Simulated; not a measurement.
# B3O5: a trial structure relaxed, part 3 of 3

Where does this trial cell of B3O5 go when cell and atoms are let free?

DFT PBE, scalar-relativistic, plane waves, PAW.

## 5. Relaxation on the finer mesh

The end of the coarse run is made exact in the group found at a tolerance of 0.06 Å and reduced to its primitive cell. The moments had died out, so spin is switched off.

Input file input.yaml:

```yaml
crystal:
  lattice:
    - [3.005969579, 0.0, 0.0]
    - [0.0, 3.005969579, 0.0]
    - [0.0, 0.0, 8.3429648592]
  atoms:
    - { symbol: B, position: [0.0, 0.0, 0.5] }
    - { symbol: B, position: [0.5, 0.5, 0.0] }
    - { symbol: B, position: [0.5, 0.5, 0.5] }
    - { symbol: O, position: [0.0, 0.5, 0.3743899904] }
    - { symbol: O, position: [0.0, 0.5, 0.6256100096] }
    - { symbol: O, position: [0.5, 0.0, 0.3743899904] }
    - { symbol: O, position: [0.5, 0.0, 0.6256100096] }
    - { symbol: O, position: [0.0, 0.0, 0.0] }
basis:
  ecutwfc: 420
kpoints:
  mp_grid: { grid: [12, 12, 6] }
hamiltonian:
  xc: pbe
scf:
  occupations: { method: gaussian, width: 0.1 }
output:
  forces: true
  stress: true
  eigenvalues: true
  write_density: true
  write_potential: true
  elf: true
  volumetric_format: npy
relax:
  adjacent_minimum: "off"
  f_tol: 0.01
  max_steps: 80
  cell: { stress_tol: 0.05 }
```

On the command line:

```sh
> dft run input.yaml --threads 1 --pin off --max-ram 2048MiB --backend cpu --events-out ev --progress --plain --runs-dir out
```

Log:

```text
Warning: RAYON_NUM_THREADS=1 ignored (pool sized by the plan → 1); use --threads N
Engine: dft, aarch64-unknown-linux-gnu
Pseudopotentials: kind: paw
Pseudopotential: B, paw, valence charge 3, recommended cutoff 420 eV (normal), B.paw
Pseudopotential: O, paw, valence charge 6, recommended cutoff 420 eV (normal), O.paw
Functional definition: PBE
  parameter kappa = 0.804
  parameter beta = 0.06672455060314922
  exchange = pbe_x(kappa = kappa, mu = beta*pi^2/3)
  correlation = pbe_c(beta = beta)
Crystal: 8 atoms, lattice volume = 75.386 Å³
Basis set: ecut = 420 eV, 1435 PW (Γ), exchange–correlation on 48×48×120 points (8 copies of the dense FFT grid, shifted against one another)
Bands: 28, of which v1, the nominal top of the filled ones, is band 20 counted from 1 (19 counted from 0)
Symmetry: 16 space group operations
Space group: P4/mmm (ITA 123), of the structure as read, at distance tolerance 4.2e-5 Å
k-points: 112 of 864
Non-local potential: B, projectors of the file, l = 0: 2, l = 1: 2, l = 2: 1
Non-local potential: O, projectors of the file, l = 0: 2, l = 1: 2, l = 2: 1
PAW form: soft (Blöchl's): semilocal exchange-correlation on the pseudo side does not see the compensation charge
PAW one-centre angular grid: B, 110 points (default); XC on 64 Gauss nodes
PAW one-centre angular grid: O, 110 points (default); XC on 64 Gauss nodes
Initial density: superposition of atomic densities (neutral atoms: chi_scale 0, normalization atom), corrected by the library's trained network
Initial wavefunctions: pseudopotential atomic-orbital guess
Functional: x = pbe(κ = 0.804, μ = 0.2195149727645171), c = pbe(β = 0.06672455060314922)
SCF iter   1: F=—  HF=-3285.408413 eV  |F-HF|=—  |Δ(HF+E_count)|=         —  Δρ=3.05e-2  dr2=2.35e0  ethr=1.77e-3  ⟨swp⟩=5.7  Hψ=13669  notcnv=0  defer=42
preconditioner: auto → LDOS  [metal: Δε(μ)=0.002 eV  Ē_g=12.638 eV  σ=0.100 eV  W_gap=0.01  n_scr=18 (ndim 8)  ℏωp=26.7 eV  f_vac=0.096  D(μ)=3.97/eV (n_scr^D=48)  β→1.0]
SCF iter   2: F=—  HF=-3285.256335 eV  |F-HF|=—  |Δ(HF+E_count)|=   1.52e-1  Δρ=8.53e-3  dr2=1.04e-1  ethr=1.77e-3  ⟨swp⟩=2.6  Hψ=5927  notcnv=0  defer=346
SCF iter   3: F=—  HF=-3285.244591 eV  |F-HF|=—  |Δ(HF+E_count)|=   1.17e-2  Δρ=3.08e-3  dr2=8.96e-3  ethr=2.68e-4  ⟨swp⟩=2.8  Hψ=5815  notcnv=0  defer=309
SCF iter   4: F=—  HF=-3285.243899 eV  |F-HF|=—  |Δ(HF+E_count)|=   6.92e-4  Δρ=1.80e-3  dr2=5.00e-3  ethr=2.30e-5  ⟨swp⟩=2.0  Hψ=4261  notcnv=0  defer=302
SCF iter   5: F=—  HF=-3285.243345 eV  |F-HF|=—  |Δ(HF+E_count)|=   5.55e-4  Δρ=7.33e-4  dr2=1.52e-3  ethr=1.28e-5  ⟨swp⟩=2.3  Hψ=4095  notcnv=0  defer=302
SCF iter   6: F=—  HF=-3285.243141 eV  |F-HF|=—  |Δ(HF+E_count)|=   2.04e-4  Δρ=2.21e-4  dr2=6.18e-5  ethr=3.90e-6  ⟨swp⟩=1.6  Hψ=3030  notcnv=0  defer=302
SCF iter   7: F=—  HF=-3285.243163 eV  |F-HF|=—  |Δ(HF+E_count)|=   2.18e-5  Δρ=3.77e-5  dr2=4.43e-6  ethr=1.58e-7  ⟨swp⟩=2.1  Hψ=3992  notcnv=0  defer=302
SCF iter   8: F=—  HF=-3285.243163 eV  |F-HF|=—  |Δ(HF+E_count)|=   1.83e-7  Δρ=1.26e-5  dr2=4.00e-7  ethr=1.13e-8  ⟨swp⟩=1.9  Hψ=3787  notcnv=0  defer=302
SCF iter   9: F=-3285.243162 eV  HF=-3285.243163 eV  |F-HF|=5.91e-8  |Δ(HF+E_count)|=   3.10e-8  Δρ=4.51e-6  dr2=6.23e-8  ethr=2.56e-10  ⟨swp⟩=13.2  Hψ=21478  notcnv=0
SCF 1 converged in 9 iterations: F = -3285.243162 eV  dr2 = 6.23e-8
relax step   1: F+E_penalty+E_count = -3285.24316244 eV  Δ(F+E_penalty+E_count) = +0.000e0 eV  max|allowed force component| = 1.022e-1 eV/Å  Δτ_max = 0.0000 Å  P = -0.092 GPa  Ω = 75.386 Å³  (9 SCF iters, dr2 threshold 1.00e-7 eV, accepted)
Crystal: 8 atoms, lattice volume = 76.046 Å³
Basis set: ecut = 420 eV, 1453 PW (Γ), exchange–correlation on 48×48×120 points (8 copies of the dense FFT grid, shifted against one another)
Initial density: handed on by an earlier stage of this run
Initial wavefunctions: those handed on with the density
iter 1 solved again at ethr=3.20e-6 eV; its pass at ethr=3.10e-3 eV (dr2=1.25e-3 eV) is discarded
SCF iter   1: F=—  HF=-3285.243033 eV  |F-HF|=—  |Δ(HF+E_count)|=         —  Δρ=2.22e-3  dr2=1.31e-3  ethr=3.20e-6  ⟨swp⟩=2.2  Hψ=19159  notcnv=0
preconditioner: auto → LDOS  [metal: Δε(μ)=0.029 eV  Ē_g=12.523 eV  σ=0.100 eV  W_gap=0.16  n_scr=18 (ndim 8)  ℏωp=26.6 eV  f_vac=0.113  D(μ)=2.81/eV (n_scr^D=26)  β→1.0]
SCF iter   2: F=—  HF=-3285.243087 eV  |F-HF|=—  |Δ(HF+E_count)|=   5.41e-5  Δρ=9.49e-4  dr2=6.80e-4  ethr=3.20e-6  ⟨swp⟩=2.0  Hψ=4905  notcnv=0
SCF iter   3: F=—  HF=-3285.243014 eV  |F-HF|=—  |Δ(HF+E_count)|=   7.26e-5  Δρ=5.12e-4  dr2=1.96e-4  ethr=1.74e-6  ⟨swp⟩=2.0  Hψ=4817  notcnv=0
SCF iter   4: F=—  HF=-3285.242981 eV  |F-HF|=—  |Δ(HF+E_count)|=   3.31e-5  Δρ=1.19e-4  dr2=1.13e-5  ethr=5.03e-7  ⟨swp⟩=2.0  Hψ=3429  notcnv=0
SCF iter   5: F=-3285.242978 eV  HF=-3285.242979 eV  |F-HF|=3.25e-7  |Δ(HF+E_count)|=   2.47e-6  Δρ=2.62e-5  dr2=4.44e-7  ethr=2.05e-9  ⟨swp⟩=9.1  Hψ=24580  notcnv=0
SCF 2 converged in 5 iterations: F = -3285.242978 eV  dr2 = 4.44e-7
relax step   2: F+E_penalty+E_count = -3285.24297833 eV  Δ(F+E_penalty+E_count) = +1.841e-4 eV  max|allowed force component| = 3.425e-3 eV/Å  Δτ_max = 0.0086 Å  P = -0.009 GPa  Ω = 76.046 Å³  energy of the carried Pulay correction = -3.285e-3 eV  (5 SCF iters, dr2 threshold 8.00e-7 eV, accepted)
Initial wavefunctions: pseudopotential atomic-orbital guess (no wavefunctions were taken with the density)
iter 1 solved again at ethr=1.54e-7 eV; its pass at ethr=3.10e-3 eV (dr2=6.00e-5 eV) is discarded
SCF iter   1: F=—  HF=-3285.247037 eV  |F-HF|=—  |Δ(HF+E_count)|=         —  Δρ=2.06e-4  dr2=2.98e-6  ethr=1.54e-7  ⟨swp⟩=3.2  Hψ=22298  notcnv=0
preconditioner: auto → LDOS  [metal: Δε(μ)=0.030 eV  Ē_g=12.528 eV  σ=0.100 eV  W_gap=0.16  n_scr=18 (ndim 8)  ℏωp=26.6 eV  f_vac=0.111  D(μ)=2.88/eV (n_scr^D=26)  β→1.0]
SCF iter   2: F=—  HF=-3285.247463 eV  |F-HF|=—  |Δ(HF+E_count)|=   4.27e-4  Δρ=7.92e-5  dr2=3.98e-6  ethr=7.64e-9  ⟨swp⟩=2.0  Hψ=5319  notcnv=0
SCF iter   3: F=—  HF=-3285.247463 eV  |F-HF|=—  |Δ(HF+E_count)|=   5.71e-7  Δρ=4.12e-5  dr2=1.32e-6  ethr=7.64e-9  ⟨swp⟩=2.0  Hψ=4742  notcnv=0
SCF iter   4: F=—  HF=-3285.247462 eV  |F-HF|=—  |Δ(HF+E_count)|=   2.28e-7  Δρ=1.15e-5  dr2=9.31e-8  ethr=3.38e-9  ⟨swp⟩=1.9  Hψ=3293  notcnv=0
SCF iter   5: F=—  HF=-3285.247462 eV  |F-HF|=—  |Δ(HF+E_count)|=   4.80e-9  Δρ=2.25e-6  dr2=3.97e-9  ethr=2.39e-10  ⟨swp⟩=2.1  Hψ=4084  notcnv=0
SCF iter   6: F=-3285.247462 eV  HF=-3285.247462 eV  |F-HF|=1.99e-10  |Δ(HF+E_count)|=  5.21e-10  Δρ=2.76e-7  dr2=3.33e-11  ethr=1.00e-12  ⟨swp⟩=5.9  Hψ=17501  notcnv=0
SCF 3 converged in 6 iterations: F = -3285.247462 eV  dr2 = 3.33e-11
relax step   3: F+E_penalty+E_count = -3285.24746245 eV  Δ(F+E_penalty+E_count) = -4.484e-3 eV  max|allowed force component| = 4.220e-3 eV/Å  Δτ_max = 0.0000 Å  P = +0.091 GPa  Ω = 76.046 Å³  stress off target by 3.56e-1 GPa  SCF on the basis re-selected at this cell (its energy is not comparable with the rows above)  (6 SCF iters)
[... from here on, the SCF cycles and remarks between the steps are left out ...]
relax step   4: F+E_penalty+E_count = -3285.24410122 eV  Δ(F+E_penalty+E_count) = +3.361e-3 eV  max|allowed force component| = 4.636e-3 eV/Å  Δτ_max = 0.0110 Å  P = +0.049 GPa  Ω = 76.833 Å³  energy of the carried Pulay correction = -4.558e-3 eV  (5 SCF iters, dr2 threshold 3.16e-7 eV, accepted)
relax step   5: F+E_penalty+E_count = -3285.24289396 eV  Δ(F+E_penalty+E_count) = +1.207e-3 eV  max|allowed force component| = 3.331e-3 eV/Å  Δτ_max = 0.0028 Å  P = +0.023 GPa  Ω = 77.043 Å³  energy of the carried Pulay correction = -5.821e-3 eV  (5 SCF iters, dr2 threshold 3.84e-8 eV, accepted)
relax step   6: F+E_penalty+E_count = -3285.24951188 eV  Δ(F+E_penalty+E_count) = -6.618e-3 eV  max|allowed force component| = 2.363e-3 eV/Å  Δτ_max = 0.0000 Å  P = +0.087 GPa  Ω = 77.043 Å³  stress off target by 2.31e-1 GPa  SCF on the basis re-selected at this cell (its energy is not comparable with the rows above)  (7 SCF iters)
relax step   7: F+E_penalty+E_count = -3285.24668081 eV  Δ(F+E_penalty+E_count) = +2.831e-3 eV  max|allowed force component| = 8.909e-4 eV/Å  Δτ_max = 0.0072 Å  P = +0.002 GPa  Ω = 77.615 Å³  energy of the carried Pulay correction = -3.249e-3 eV  (5 SCF iters, dr2 threshold 1.34e-7 eV, accepted)
relax step   8: F+E_penalty+E_count = -3285.24998948 eV  Δ(F+E_penalty+E_count) = -3.309e-3 eV  max|allowed force component| = 1.237e-3 eV/Å  Δτ_max = 0.0000 Å  P = +0.021 GPa  Ω = 77.615 Å³  stress off target by 1.11e-1 GPa  SCF on the basis re-selected at this cell (its energy is not comparable with the rows above)  (6 SCF iters)
relax step   9: F+E_penalty+E_count = -3285.24804988 eV  Δ(F+E_penalty+E_count) = +1.940e-3 eV  max|allowed force component| = 5.364e-5 eV/Å  Δτ_max = 0.0048 Å  P = -0.004 GPa  Ω = 77.985 Å³  energy of the carried Pulay correction = -2.090e-3 eV  (5 SCF iters, dr2 threshold 3.09e-8 eV, accepted)
relax step  10: F+E_penalty+E_count = -3285.25025545 eV  Δ(F+E_penalty+E_count) = -2.206e-3 eV  max|allowed force component| = 2.943e-4 eV/Å  Δτ_max = 0.0000 Å  P = +0.008 GPa  Ω = 77.985 Å³  stress off target by 6.55e-2 GPa  SCF on the basis re-selected at this cell (its energy is not comparable with the rows above)  (6 SCF iters)
relax step  11: F+E_penalty+E_count = -3285.24908415 eV  Δ(F+E_penalty+E_count) = +1.171e-3 eV  max|allowed force component| = 4.116e-4 eV/Å  Δτ_max = 0.0029 Å  P = +0.002 GPa  Ω = 78.203 Å³  energy of the carried Pulay correction = -1.221e-3 eV  (5 SCF iters, dr2 threshold 1.07e-8 eV, accepted)
iter 1 solved again at ethr=2.01e-7 eV; its pass at ethr=3.10e-3 eV (dr2=7.84e-5 eV) is discarded
SCF iter   1: F=—  HF=-3285.250349 eV  |F-HF|=—  |Δ(HF+E_count)|=         —  Δρ=4.76e-5  dr2=1.41e-7  ethr=2.01e-7  ⟨swp⟩=3.3  Hψ=22562  notcnv=0
preconditioner: auto → LDOS  [metal: Δε(μ)=0.030 eV  Ē_g=12.508 eV  σ=0.100 eV  W_gap=0.17  n_scr=18 (ndim 8)  ℏωp=26.2 eV  f_vac=0.141  D(μ)=2.77/eV (n_scr^D=18)  β→1.0]
SCF iter   2: F=—  HF=-3285.250324 eV  |F-HF|=—  |Δ(HF+E_count)|=   2.52e-5  Δρ=1.39e-5  dr2=1.09e-7  ethr=3.62e-10  ⟨swp⟩=3.1  Hψ=6557  notcnv=0
SCF iter   3: F=—  HF=-3285.250324 eV  |F-HF|=—  |Δ(HF+E_count)|=   3.38e-8  Δρ=9.19e-6  dr2=6.47e-8  ethr=2.78e-10  ⟨swp⟩=2.0  Hψ=4887  notcnv=0
SCF iter   4: F=—  HF=-3285.250324 eV  |F-HF|=—  |Δ(HF+E_count)|=   1.89e-8  Δρ=2.16e-6  dr2=3.17e-9  ethr=1.66e-10  ⟨swp⟩=2.0  Hψ=3470  notcnv=0
SCF iter   5: F=—  HF=-3285.250324 eV  |F-HF|=—  |Δ(HF+E_count)|=   1.43e-9  Δρ=6.91e-7  dr2=3.09e-10  ethr=8.12e-12  ⟨swp⟩=2.2  Hψ=4458  notcnv=0
SCF iter   6: F=-3285.250324 eV  HF=-3285.250324 eV  |F-HF|=1.09e-11  |Δ(HF+E_count)|=  1.17e-10  Δρ=1.13e-7  dr2=5.35e-12  ethr=1.00e-12  ⟨swp⟩=7.5  Hψ=15571  notcnv=0
SCF 12 converged in 6 iterations: F = -3285.250324 eV  dr2 = 5.35e-12
relax step  12: F+E_penalty+E_count = -3285.25032383 eV  Δ(F+E_penalty+E_count) = -1.240e-3 eV  max|allowed force component| = 1.366e-4 eV/Å  Δτ_max = 0.0000 Å  P = +0.009 GPa  Ω = 78.203 Å³  stress off target by 4.05e-2 GPa  SCF on the basis re-selected at this cell (its energy is not comparable with the rows above)  (6 SCF iters)
basis re-selected at this cell: Δ(F+E_penalty+E_count) = -1.240e-3 eV, ΔP = +0.007 GPa vs the last step (what re-selecting the basis moved, of the pressure what is left beyond the Pulay correction that the steps carried, after the strain that the cell walked since its last selection, with what the two solves' SCF thresholds leave and, on support functions, any second-order correction that the steps lacked; it is no measure of the basis error at this ecutwfc). This SCF's stress stands 4.05e-2 GPa from its target on what of the cell is left free (relax.cell.stress_tol is 5.00e-2 GPa) and its largest allowed force component is 1.37e-4 eV/Å (relax.f_tol is 1.00e-2 eV/Å): within both
SCF converged after 6 iterations
Free energy (F): -3285.250324 eV
Harris-Foulkes:  -3285.250324 eV  (|F-HF|=1.09e-11)
Internal energy: -3285.236472 eV  (E = F + TS)
E sigma→0 (E₀):  -3285.243398 eV
Entropy (-TS):   -0.013852 eV (-1.731 meV/atom)
Fermi energy:    4.486842 eV
--- Per-component energies (eV) ---
  E_band       = -143.577026
  E_kinetic    = 990.575258
  E_local      = -3560.841031  (includes V_loc(G=0)·N_el)
  E_nonlocal   = 276.044119
  E_hartree    = 1451.300696
  E_xc         = -455.527487
  E_vxc        = -572.725773  (∫ρ·V_xc dr)
  E_paw        = -1019.389876  (= ΣΔE_a)
  E_vpaw       = -179.242439  (= ΣTr[D̂ρ^β])
  E_aug_tail   = 0.011468  (compensation charges beyond the density's cutoff)
  E_ewald      = -967.409620
  E_smearing   = -0.013852  (= −TS)
  E_closure    = 0.000000  (closes the sum)
  Σ components = -3285.250324   (vs F -3285.250324, Δ=0.00e0)
--- Forces (eV/Å), atoms counted from 1 ---
  atom   1  B     -0.00000000    -0.00000000     0.00000000
  atom   2  B      0.00000000     0.00000000     0.00000000
  atom   3  B      0.00000000     0.00000000     0.00000000
  atom   4  O      0.00000000     0.00000000    -0.00013662
  atom   5  O      0.00000000     0.00000000     0.00013662
  atom   6  O      0.00000000     0.00000000    -0.00013662
  atom   7  O      0.00000000     0.00000000     0.00013662
  atom   8  O     -0.00000000    -0.00000000     0.00000000
  max |Σ_I F_I| component: 8.67e-19 eV/Å
--- Stress (GPa, compression-positive) ---
       -0.006736       0.000000       0.000000
        0.000000      -0.006736       0.000000
        0.000000       0.000000       0.040513
  P = ⅓ Tr σ = 0.0090 GPa (0.090 kbar)
--- Band table (eV; the first three rows and the last of 112) ---
  k-point 0: bands = ["-19.2948", "-16.2560", "-13.3190", "-12.6299", "-10.7528", "-4.6990", "-4.6990", "-4.1599", "-0.7624", "-0.7624", "0.7436", "1.4086", "1.4145", "1.5343", "1.5343", "1.9721", "2.9680", "2.9680", "4.7087", "4.7087", "4.7197", "5.9238", "7.5682", "8.0408", "9.3712", "9.6626", "9.6626", "11.1274"]
  k-point 1: bands = ["-19.2948", "-16.2561", "-13.3188", "-12.6299", "-10.7528", "-4.6988", "-4.6988", "-4.1634", "-0.7619", "-0.7619", "0.7745", "1.4090", "1.4261", "1.5347", "1.5347", "1.9276", "2.9679", "2.9679", "4.7087", "4.7087", "4.7184", "5.9233", "7.5403", "8.0365", "9.4334", "9.6628", "9.6628", "11.1267"]
  k-point 2: bands = ["-19.2947", "-16.2563", "-13.3184", "-12.6299", "-10.7528", "-4.6988", "-4.6988", "-4.1695", "-0.7620", "-0.7620", "0.8415", "1.4095", "1.4634", "1.5352", "1.5352", "1.8219", "2.9676", "2.9676", "4.7089", "4.7089", "4.7185", "5.9223", "7.4894", "8.0298", "9.5561", "9.6635", "9.6635", "11.1252"]
  k-point 111: bands = ["-16.0173", "-16.0173", "-13.1189", "-13.1189", "-12.3199", "-7.2338", "-7.2232", "-4.3210", "-4.3039", "-1.7844", "-1.7844", "-0.8181", "-0.8181", "1.7255", "3.0747", "3.4780", "3.4780", "4.9416", "4.9466", "5.6205", "5.6257", "7.2205", "9.0609", "9.1451", "11.0868", "11.0868", "11.5909", "11.5909"]
--- Relaxed structure (7 steps of the walk, 7 accepted, 5 SCFs on fresh bases) ---
  F+E_penalty+E_count = -3285.25032383 eV   max|allowed force component| = 1.366e-4 eV/Å   (the final SCF, on the basis selected at the relaxed cell)
  cell:  # Å, volume = 78.2028 Å³
    - [3.000406754936861, 4.282643226971904e-36, 0.0]
    - [4.282643226971904e-36, 3.000406754936861, 0.0]
    - [0.0, 0.0, 8.686847007469746]
  atoms:
    - { symbol: B, position: [-1.8770558835209624e-36, 1.1794167801456715e-35, 0.5] }
    - { symbol: B, position: [0.5, 0.5, 4.5483921696191074e-20] }
    - { symbol: B, position: [0.5, 0.5, 0.5] }
    - { symbol: O, position: [-1.6392954716083073e-35, 0.5, 0.3788555389833109] }
    - { symbol: O, position: [-1.6893502951688663e-35, 0.5, 0.6211444610166893] }
    - { symbol: O, position: [0.5, -8.446751475844331e-37, 0.3788555389833109] }
    - { symbol: O, position: [0.5, -4.849061032429153e-36, 0.6211444610166893] }
    - { symbol: O, position: [-1.2701411478491845e-34, 1.8676706041033575e-35, 4.5483921696191074e-20] }
```

Wall time 4.9 min (1 thread of Arm Neoverse N1, shared host); peak memory 0.46 GiB.

Step by step:

| step | E - E(step 1) (eV/cell) | largest force component (eV/Å) | pressure (GPa) | volume (Å³) |
| --- | --- | --- | --- | --- |
| 1 | 0.0000 | 0.1022 | -0.09 | 75.39 |
| 2 | 0.0002 | 0.0034 | -0.01 | 76.05 |
| 3 | -0.0043 | 0.0042 | 0.09 | 76.05 |
| 4 | -0.0009 | 0.0046 | 0.05 | 76.83 |
| 5 | 0.0003 | 0.0033 | 0.02 | 77.04 |
| 6 | -0.0063 | 0.0024 | 0.09 | 77.04 |
| 7 | -0.0035 | 0.0009 | 0.00 | 77.61 |
| 8 | -0.0068 | 0.0012 | 0.02 | 77.61 |
| 9 | -0.0049 | 0.0001 | 0.00 | 77.98 |
| 10 | -0.0071 | 0.0003 | 0.01 | 77.98 |
| 11 | -0.0059 | 0.0004 | 0.00 | 78.20 |
| 12 | -0.0072 | 0.0001 | 0.01 | 78.20 |

Step 1 is the start. Steps 3, 6, 8, 10, 12 each repeat the geometry before them on a plane-wave basis chosen anew, so the energy can jump there without any move. The walk judges its steps with a correction for the finite basis (Pulay term) that this column leaves out, so accepted steps can climb here and lower ones be refused.

|  | before | after | change |
| --- | --- | --- | --- |
| a (Å) | 3.006 | 3.000 | -0.2 % |
| b (Å) | 3.006 | 3.000 | -0.2 % |
| c (Å) | 8.343 | 8.687 | +4.1 % |
| volume (Å³/atom) | 9.42 | 9.78 | +3.7 % |
| shortest distance (Å) | 1.832 | 1.833 | 0.0 % |
| space group (0.01 Å) | P4/mmm | P4/mmm | same |

Forces and stress were held to the start's 16 operations: a distortion of lower symmetry was not tested.

Density in a lattice plane of the grid's cell (edges 3.00 and 8.69 Å, at 0.000 of the third edge), which holds B and O.

Ten even steps from ' ' (0.01 e/Å³) to '@' (7.57 e/Å³):
```
++::          ::
                
                
                
                
      ......    
      ==%%==    
    ..++@@++..  
      ..::..    
                
      ..::..    
    ..++@@++..  
      ==%%==    
      ......    
                
                
                
                
++::          ::
@@++..      ..++
```
Columns run along the first of these edges and rows up along the second, over one cell in 8 and 20 even steps from the bottom left corner. Atoms in the plane (fractional): B at (1.00, 0.50), O at (0.50, 0.38), O at (0.50, 0.62), O at (1.00, 0.00).

ELF in the same plane.

Ten even steps from ' ' (0.01) to '@' (0.90):
```
@@@@##..  ..##@@
@@%%==      ==%%
--::          ::
                
    ..++##++..  
    ++@@@@@@++  
  ..##%%##%%##..
::--##%%==%%##--
..==**######**==
  ..--..  ..--..
..==**######**==
::--##%%==%%##--
  ..##%%##%%##..
    ++@@@@@@++  
    ..++##++..  
                
--::          ::
@@%%==      ==%%
@@@@##..  ..##@@
--####::  ::####
```
Columns run along the first of these edges and rows up along the second, over one cell in 8 and 20 even steps from the bottom left corner. Atoms in the plane (fractional): B at (1.00, 0.50), O at (0.50, 0.38), O at (0.50, 0.62), O at (1.00, 0.00).

Both are smooth fields of the valence electrons: close to the nuclei they are not physical.

Maxima of ELF outside the ion cores: 0.91 beside O, off the lines to its neighbours, 0.7 Å from O; 0.84 in the shell around B, 0.7 Å from B; 0.81 on the O–B line, 0.6 Å from O.

## 6. What came out

What follows sums up all 3 parts. Changes of volume or cell count from the first structure of part 1.

```
                                                              quantity                                                                      value
                                symmetry at the end (tolerance 0.05 Å)                                               space group P4/mmm (No. 123)
                                                     conventional cell  a = 3.000 Å, b = 3.000 Å, c = 8.687 Å, α = 90.00°, β = 90.00°, γ = 90.00°
                                                                volume                                                               9.78 Å³/atom
energy over the elements (uncorrected; H, N, O, F and Cl as molecules)                                                              +0.92 eV/atom
                                                       gap on the mesh                                                               none (metal)
```

**Reading.** The space group P4/mmm (No. 123) is kept, and the volume per atom grows by 9.3 % from the first guess. With a positive formation energy it can't be a ground state. No finished test with a distortion of lower symmetry is shown, so the end may be a saddle point. Some metallic runs here have no spin polarisation while others do, so their energies compare only roughly. Layers here are held mostly by dispersion, which this level lacks, so their spacing and the stiffness across them are unreliable there. Other magnetic orders were not searched.
